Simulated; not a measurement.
# C3H7NZn: a spread of methods and bases, part 2 of 2

Gaussian basis; the settings change from run to run. The steps go on from the part before.

**6. wB97X-V/6-31G***

Options: a point charge of 0.50 e beside it.

File in.yaml:

```yaml
crystal:
  periodic: [false, false, false]
  atoms:
    - {symbol: C, position_ang: [-1.959924, -0.026608, 1.098269]}
    - {symbol: C, position_ang: [-0.906580, -0.634174, 1.657199]}
    - {symbol: N, position_ang: [0.363371, -0.725972, 1.143534]}
    - {symbol: Zn, position_ang: [0.911653, -0.017650, -0.460215]}
    - {symbol: C, position_ang: [1.522041, 0.712154, -2.131956]}
    - {symbol: H, position_ang: [-2.918006, -0.017382, 1.597166]}
    - {symbol: H, position_ang: [-1.896631, 0.474300, 0.135079]}
    - {symbol: H, position_ang: [-1.046697, -1.115345, 2.624720]}
    - {symbol: H, position_ang: [0.997052, -1.231833, 1.738387]}
    - {symbol: H, position_ang: [2.613354, 0.741276, -2.168647]}
    - {symbol: H, position_ang: [1.168652, 0.109813, -2.971429]}
    - {symbol: H, position_ang: [1.151718, 1.731432, -2.262107]}
basis:
  gaussian: {orbitals: "6-31G*", point_charges: [{charge: 0.50, position_ang: [6.341, 0.366, -0.526]}]}
hamiltonian: {xc: {name: wB97X-V}}
output: {forces: true}
```

On the command line:

```sh
> dft run in.yaml --threads 4 --pin off --events-out ev --progress --plain --max-ram 10444MiB
```

The program printed (excerpt; [...] marks lines left out):

```text
Functional definition: wB97X-V
  name "wB97X-V"
  cite "Mardirossian & Head-Gordon, Phys. Chem. Chem. Phys. 16, 9904 (2014) doi:10.1039/C3CP54374A"
  cite "Becke, J. Chem. Phys. 107, 8554 (1997) doi:10.1063/1.475007"
  cite "Vydrov & Van Voorhis, J. Chem. Phys. 133, 244103 (2010) doi:10.1063/1.3521275"
[...]
      + integral(e_c_pw_opposite_spin*poly(b97_u_opposite, cos0, cos1)) + vv10(b, c)
1115 factors; integrals over basis functions are off by at most 1.2e-3 eV
261 factors; integrals over basis functions are off by at most 1.5e-5 eV
[...]
mean field -53119.63800366 eV, -1952.1106908508 hartree, gradient 6.1e-5 eV, S^2 0.000000; 0 other end points of the search recorded, 0 dependent functions left out
[...]
reference -53119.63800157 eV, -1952.1106907739 hartree; 31, 31 occupied and 79, 79 virtual orbitals, 1115 factors
Total energy: -53119.63800157 eV, -1952.1106907739 hartree
[...]
Atom 2 at     0.363371    -0.725972     1.143534 Å, force     0.840995     0.301429    -0.948936 eV/Å
Atom 3 at     0.911653    -0.017650    -0.460215 Å, force    -0.289720    -0.097546     0.227813 eV/Å
Atom 4 at     1.522041     0.712154    -2.131956 Å, force    -0.218991    -0.317251     0.720223 eV/Å
Atom 5 at    -2.918006    -0.017382     1.597166 Å, force    -0.162105     0.019215     0.048384 eV/Å
Atom 6 at    -1.896631     0.474300     0.135079 Å, force     0.025324     0.083538    -0.172145 eV/Å
Atom 7 at    -1.046697    -1.115345     2.624720 Å, force    -0.008886    -0.060100     0.109785 eV/Å
Atom 8 at     0.997052    -1.231833     1.738387 Å, force     0.135857    -0.139348     0.145868 eV/Å
Atom 9 at     2.613354     0.741276    -2.168647 Å, force     0.190062     0.071542    -0.159100 eV/Å
Atom 10 at     1.168652     0.109813    -2.971429 Å, force     0.009120    -0.030287    -0.159675 eV/Å
Atom 11 at     1.151718     1.731432    -2.262107 Å, force     0.005746     0.142640    -0.088508 eV/Å
Dipole moment:     0.268843    -0.104879    -0.003568 e Å
```

Wall time 3.1 s (4 threads of Intel Xeon 6975P-C, shared host).

Largest force 1.303 eV/Å, dipole 1.39 D.

**7. r2SCANh/STO-3G**

Set apart from the defaults: a grid of angular degree 23, D4 dispersion.

in.yaml: that of step 6 with these lines changed.

```diff
@@ -16,4 +16,4 @@
 basis:
-  gaussian: {orbitals: "6-31G*", point_charges: [{charge: 0.50, position_ang: [6.341, 0.366, -0.526]}]}
-hamiltonian: {xc: {name: wB97X-V}}
+  gaussian: {orbitals: STO-3G, final_grid: {core_spheres: 8, valence_spheres: 7, degree: 23}}
+hamiltonian: {xc: {name: r2SCANh}, dispersion: d4}
 output: {forces: true}
```

The command is unchanged.

The program printed (excerpt; [...] marks lines left out):

```text
Functional definition: r2SCANh
  name "r2SCANh"
  cite "Bursch, Neugebauer, Ehlert & Grimme, J. Chem. Phys. 156, 134105 (2022) doi:10.1063/5.0086040"
  cite "Furness, Kaplan, Ning, Perdew & Sun, J. Phys. Chem. Lett. 11, 8208 (2020) doi:10.1021/acs.jpclett.0c02405"
  cite "Furness, Kaplan, Ning, Perdew & Sun, J. Phys. Chem. Lett. 11, 9248 (2020) doi:10.1021/acs.jpclett.0c03077"
  parent r2scan
[...]
534 factors; integrals over basis functions are off by at most 5.8e-4 eV
[...]
mean field -52509.32465785 eV, -1929.6820890774 hartree, gradient 2.9e-8 eV, S^2 0.000000; 4 other end points of the search recorded, 0 dependent functions left out
[...]
reference -52509.32466276 eV, -1929.6820892579 hartree; 31, 31 occupied and 14, 14 virtual orbitals, 534 factors
Total energy: -52509.38271580 eV, -1929.6842226678 hartree
[...]
Atom 2 at     0.363371    -0.725972     1.143534 Å, force     2.595435     3.163330    -7.379729 eV/Å
Atom 3 at     0.911653    -0.017650    -0.460215 Å, force    -0.249952    -0.933352     2.049705 eV/Å
Atom 4 at     1.522041     0.712154    -2.131956 Å, force    -1.347831    -1.535685     3.486009 eV/Å
Atom 5 at    -2.918006    -0.017382     1.597166 Å, force    -0.258931    -0.007921     0.152867 eV/Å
Atom 6 at    -1.896631     0.474300     0.135079 Å, force     0.053177     0.032274    -0.099582 eV/Å
Atom 7 at    -1.046697    -1.115345     2.624720 Å, force    -0.022034    -0.212509     0.406515 eV/Å
Atom 8 at     0.997052    -1.231833     1.738387 Å, force     1.179589    -0.951599     1.135575 eV/Å
Atom 9 at     2.613354     0.741276    -2.168647 Å, force     0.153706     0.055007    -0.121679 eV/Å
Atom 10 at     1.168652     0.109813    -2.971429 Å, force     0.007445    -0.009547    -0.200478 eV/Å
Atom 11 at     1.151718     1.731432    -2.262107 Å, force     0.009776     0.156157    -0.146709 eV/Å
Dipole moment:     0.276169    -0.131326     0.113967 e Å
```

Run time: 2.8 s. Hardware: 4 threads of Intel Xeon 6975P-C, shared host.

Largest force 8.438 eV/Å, dipole 1.57 D.

**8. wB97X/aug-pcseg-2**

This run has finite nuclei.

in.yaml: that of step 7 with these lines changed.

```diff
@@ -16,4 +16,4 @@
 basis:
-  gaussian: {orbitals: STO-3G, final_grid: {core_spheres: 8, valence_spheres: 7, degree: 23}}
-hamiltonian: {xc: {name: r2SCANh}, dispersion: d4}
+  gaussian: {orbitals: aug-pcseg-2, nuclear_model: gaussian}
+hamiltonian: {xc: {name: wB97X}}
 output: {forces: true}
```

Launched as before.

The program printed (excerpt; [...] marks lines left out):

```text
Functional definition: wB97X
  name "wB97X"
  cite "Chai & Head-Gordon, J. Chem. Phys. 128, 084106 (2008) doi:10.1063/1.2834918"
  cite "Becke, J. Chem. Phys. 107, 8554 (1997) doi:10.1063/1.475007"
[...]
  # The coefficients of nought are those of the uniform gas.
[...]
      + exact_x_lr(omega)
[...]
      + integral(e_c_pw_opposite_spin*poly(b97_u_opposite, 1, cos1, cos2, cos3, cos4))
1785 factors; their error is unknown
735 factors; integrals over basis functions are off by at most 3.7e-5 eV
[...]
mean field -53137.36701028 eV, -1952.7622198270 hartree, gradient 8.2e-5 eV, S^2 0.000000; 0 other end points of the search recorded, 0 dependent functions left out
[...]
reference -53137.36694713 eV, -1952.7622175062 hartree; 31, 31 occupied and 395, 395 virtual orbitals, 1785 factors
Total energy: -53137.36694713 eV, -1952.7622175062 hartree
[...]
Atom 2 at     0.363371    -0.725972     1.143534 Å, force     0.250483    -0.040787    -0.059389 eV/Å
Atom 3 at     0.911653    -0.017650    -0.460215 Å, force    -0.006709     0.001218     0.000429 eV/Å
Atom 4 at     1.522041     0.712154    -2.131956 Å, force    -0.007067    -0.002435     0.011757 eV/Å
Atom 5 at    -2.918006    -0.017382     1.597166 Å, force     0.052707    -0.004176    -0.019936 eV/Å
Atom 6 at    -1.896631     0.474300     0.135079 Å, force     0.012813    -0.024858     0.038898 eV/Å
Atom 7 at    -1.046697    -1.115345     2.624720 Å, force     0.004837     0.035910    -0.069807 eV/Å
Atom 8 at     0.997052    -1.231833     1.738387 Å, force    -0.050446     0.046229    -0.058018 eV/Å
Atom 9 at     2.613354     0.741276    -2.168647 Å, force    -0.078229     0.005709    -0.016140 eV/Å
Atom 10 at     1.168652     0.109813    -2.971429 Å, force     0.035274     0.057595     0.045366 eV/Å
Atom 11 at     1.151718     1.731432    -2.262107 Å, force     0.037500    -0.071832    -0.012960 eV/Å
Dipole moment:     0.398795    -0.084162    -0.057585 e Å
```

It took 16 s on 4 threads of Intel Xeon 6975P-C, shared host; peak memory 2.8 GiB.

Largest force 0.343 eV/Å, dipole 1.98 D.

**9. PBE/STO-3G**

This run has the search for lower states set to full.

in.yaml: that of step 8 with these lines changed.

```diff
@@ -16,4 +16,4 @@
 basis:
-  gaussian: {orbitals: aug-pcseg-2, nuclear_model: gaussian}
-hamiltonian: {xc: {name: wB97X}}
-output: {forces: true}
+  gaussian: {orbitals: STO-3G}
+hamiltonian: {xc: {name: PBE}}
+scf: {lower_state_search: full}
```

Launched as before.

The program printed (excerpt; [...] marks lines left out):

```text
Functional definition: PBE
  name "PBE"
  cite "Perdew, Burke & Ernzerhof, Phys. Rev. Lett. 77, 3865 (1996) doi:10.1103/PhysRevLett.77.3865"
  parent pbe
[...]
534 factors; integrals over basis functions are off by at most 5.8e-4 eV
[...]
mean field -52495.73297439 eV, -1929.1826039231 hartree, gradient 1.5e-6 eV, S^2 0.000000; 10 other end points of the search recorded, 0 dependent functions left out
reference -52495.73300276 eV, -1929.1826049655 hartree; 31, 31 occupied and 14, 14 virtual orbitals, 534 factors
Total energy: -52495.73300276 eV, -1929.1826049655 hartree
```

Run time: 7 s. Hardware: 4 threads of Intel Xeon 6975P-C, shared host.

**10. SPW92/def2-TZVPP**

in.yaml: that of step 9 with these lines changed.

```diff
@@ -16,4 +16,4 @@
 basis:
-  gaussian: {orbitals: STO-3G}
-hamiltonian: {xc: {name: PBE}}
-scf: {lower_state_search: full}
+  gaussian: {orbitals: def2-TZVPP}
+hamiltonian: {xc: {name: SPW92}}
+output: {forces: true}
```

Same command.

The program printed (excerpt; [...] marks lines left out):

```text
Functional definition: SPW92
  name "SPW92"
  cite "Dirac, Proc. Camb. Phil. Soc. 26, 376 (1930) doi:10.1017/S0305004100016108"
  cite "Slater, Phys. Rev. 81, 385 (1951) doi:10.1103/PhysRev.81.385"
  cite "Perdew & Wang, Phys. Rev. B 45, 13244 (1992) doi:10.1103/PhysRevB.45.13244"
[...]
1607 factors; their error is unknown
[...]
mean field -53015.32139434 eV, -1948.2771261664 hartree, gradient 3.6e-5 eV, S^2 0.000000; 0 other end points of the search recorded, 0 dependent functions left out
[...]
reference -53015.32144081 eV, -1948.2771278742 hartree; 31, 31 occupied and 255, 255 virtual orbitals, 1607 factors
Total energy: -53015.32144081 eV, -1948.2771278742 hartree
Atom 0 at    -1.959924    -0.026608     1.098269 Å, force     0.221031    -0.124050     0.110403 eV/Å
Atom 1 at    -0.906580    -0.634174     1.657199 Å, force     0.197520     0.156266    -0.395370 eV/Å
Atom 2 at     0.363371    -0.725972     1.143534 Å, force    -0.365627     0.426567    -0.592011 eV/Å
Atom 3 at     0.911653    -0.017650    -0.460215 Å, force    -0.008977     0.006035    -0.001894 eV/Å
Atom 4 at     1.522041     0.712154    -2.131956 Å, force    -0.237406    -0.277652     0.624301 eV/Å
Atom 5 at    -2.918006    -0.017382     1.597166 Å, force    -0.280900     0.000258     0.151762 eV/Å
Atom 6 at    -1.896631     0.474300     0.135079 Å, force     0.062025     0.139737    -0.293334 eV/Å
Atom 7 at    -1.046697    -1.115345     2.624720 Å, force    -0.009396    -0.151145     0.284493 eV/Å
Atom 8 at     0.997052    -1.231833     1.738387 Å, force     0.373927    -0.230988     0.226593 eV/Å
Atom 9 at     2.613354     0.741276    -2.168647 Å, force     0.257485    -0.011211     0.037598 eV/Å
Atom 10 at     1.168652     0.109813    -2.971429 Å, force    -0.103693    -0.171059    -0.165807 eV/Å
Atom 11 at     1.151718     1.731432    -2.262107 Å, force    -0.105990     0.237242     0.013267 eV/Å
Dipole moment:     0.409104    -0.076553    -0.076815 e Å
```

Run time: 1.2 s. Hardware: 4 threads of Intel Xeon 6975P-C, shared host.

Largest force 0.816 eV/Å, dipole 2.03 D.

**11. All runs side by side**

```csv
level,charge,multiplicity,geometry,functions,energy (eV),time
PBE0/def2-TZVPD,0,1,relaxed,262,-53124.164,3.2 s
CAM-B3LYP/STO-3G,0,1,"shaken, point charge",45,-52495.347,9.5 s
wB97M-V/def2-TZVP,0,1,relaxed,214,-53131.414,5.5 s
SPW92/aug-cc-pVDZ,0,1,relaxed,214,-53014.837,0.75 s
wB97X-V/6-31G*,0,1,"relaxed, point charge",110,-53119.638,3.1 s
r2SCANh/STO-3G,0,1,relaxed,45,-52509.383,2.8 s
wB97X/aug-pcseg-2,0,1,relaxed,426,-53137.367,16 s
PBE/STO-3G,0,1,relaxed,45,-52495.733,7 s
SPW92/def2-TZVPP,0,1,relaxed,286,-53015.321,1.2 s
```

**12. Results**

What follows sums up all 2 parts.

| quantity | value |
| --- | --- |
| runs | 9 |
| quickest | SPW92/aug-cc-pVDZ, 0.75 s |
| slowest | wB97X/aug-pcseg-2, 16 s |
| spread of total energies, same state and geometry | 641.6 eV |
| dipole, same state and geometry | 1.57 to 2.03 D |

Run time spans a factor of 21, from SPW92/aug-cc-pVDZ to wB97X/aug-pcseg-2. The jobs differ in tasks and options as well as level. The totals spread over 642 eV; they can't be compared across methods or bases. At the PBE0-D4/def2-TZVP geometry and in the same state, the sound runs without point charges leave forces up to 8.44 eV/Å (r2SCANh/STO-3G). At that geometry and state the dipole changes by 30 % between the lowest and highest value.
